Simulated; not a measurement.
Geometry optimisation, DFT PBE, scalar-relativistic, plane waves, PAW.

Input:

```yaml
crystal:
  lattice:
    - [0.0, 3.821, 3.821]
    - [3.821, 0.0, 3.821]
    - [3.821, 3.821, 0.0]
  atoms:
    - { symbol: Mg, position: [0.0, 0.0, 0.0] }
    - { symbol: O, position: [0.25, 0.25, 0.25] }
    - { symbol: Mg, position: [0.0, 0.0, 0.5] }
    - { symbol: O, position: [0.25, 0.25, 0.75] }
    - { symbol: Mg, position: [0.0, 0.5, 0.0] }
    - { symbol: O, position: [0.25, 0.75, 0.25] }
    - { symbol: Mg, position: [0.0, 0.5, 0.5] }
    - { symbol: O, position: [0.25, 0.75, 0.75] }
    - { symbol: Mg, position: [0.5, 0.0, 0.0] }
    - { symbol: O, position: [0.75, 0.25, 0.25] }
    - { symbol: Mg, position: [0.5, 0.0, 0.5] }
    - { symbol: O, position: [0.75, 0.25, 0.75] }
    - { symbol: Mg, position: [0.5, 0.5, 0.0] }
    - { symbol: O, position: [0.75, 0.75, 0.25] }
    - { symbol: Mg, position: [0.5, 0.5, 0.5] }
    - { symbol: O, position: [0.75, 0.75, 0.75] }
    - { symbol: Si, position: [0.38491792, 0.38090722, 0.36519058] }
basis:
  ecutwfc: 420.0
kpoints:
  mp_grid: { grid: [2, 2, 2] }
hamiltonian:
  xc: pbe
  pseudopotentials: { kind: paw, paw: { folder: soft_1 } }
scf:
  occupations: { method: gaussian, width: 0.05 }
  lower_state_search: "off"
relax:
  f_tol: 0.03
  max_steps: 60
  adjacent_minimum: "off"
```

Run as:

```bash
$ dft run input.yaml --threads 1 --pin off --max-ram 3072MiB --backend cpu --events-out ev --progress --plain --runs-dir out
```

Question: Where does it end, and by what steps?

Answer: The run converged. The force dipped under the threshold on the way, but the program's further checks kept it going. Limits of this set-up: coarse k mesh. After 14 steps the energy has fallen by 20.232 eV; Mg13 moved furthest, 1.14 Å. The start is strongly strained (largest force component 14 eV/Å), so its close contacts needn't be bonds. Parted: O2–Mg13, O4–Si17, O6–Mg13, O10–Mg13. Joined: Mg13–O14.

```tsv
step	energy less start (eV)	largest force component (eV/Å)	accepted
0	0.0000	13.798	yes
1	-8.3623	7.545	yes
2	-14.1800	1.407	yes
3	-14.5387	2.220	yes
4	-14.6991	2.672	yes
5	-16.7990	2.494	yes
6	-18.0664	2.410	yes
7	-19.1929	2.316	yes
8	-19.8522	2.249	yes
9	-20.2062	0.446	yes
10	-20.2185	0.402	yes
11	-20.2275	0.183	yes
12	-20.2308	0.076	yes
13	-20.2319	0.007	yes
14	-20.2319	0.007	yes
```

```xyz
17
Lattice="0.0000 3.8210 3.8210 3.8210 0.0000 3.8210 3.8210 3.8210 0.0000" Properties=species:S:1:pos:R:3
Mg 0.056 0.056 -0.128
O 1.885 1.885 1.735
Mg 1.940 1.942 -0.022
O 4.021 4.021 1.710
Mg 2.038 0.054 1.856
O 4.004 1.886 3.847
Mg 3.847 2.169 1.887
O 5.814 3.710 3.741
Mg 0.053 2.039 1.856
O 1.886 4.007 3.847
Mg 2.170 3.848 1.886
O 3.708 5.814 3.741
Mg 1.254 1.255 4.483
O 3.976 3.976 5.577
Mg 3.851 3.851 3.561
O 5.811 5.812 5.852
Si 2.389 2.392 3.351
```

The run took 26 s on 1 thread of AMD EPYC 9R45 96-Core Processor (Zen 5) (shared host), peak memory 0.45 GiB.
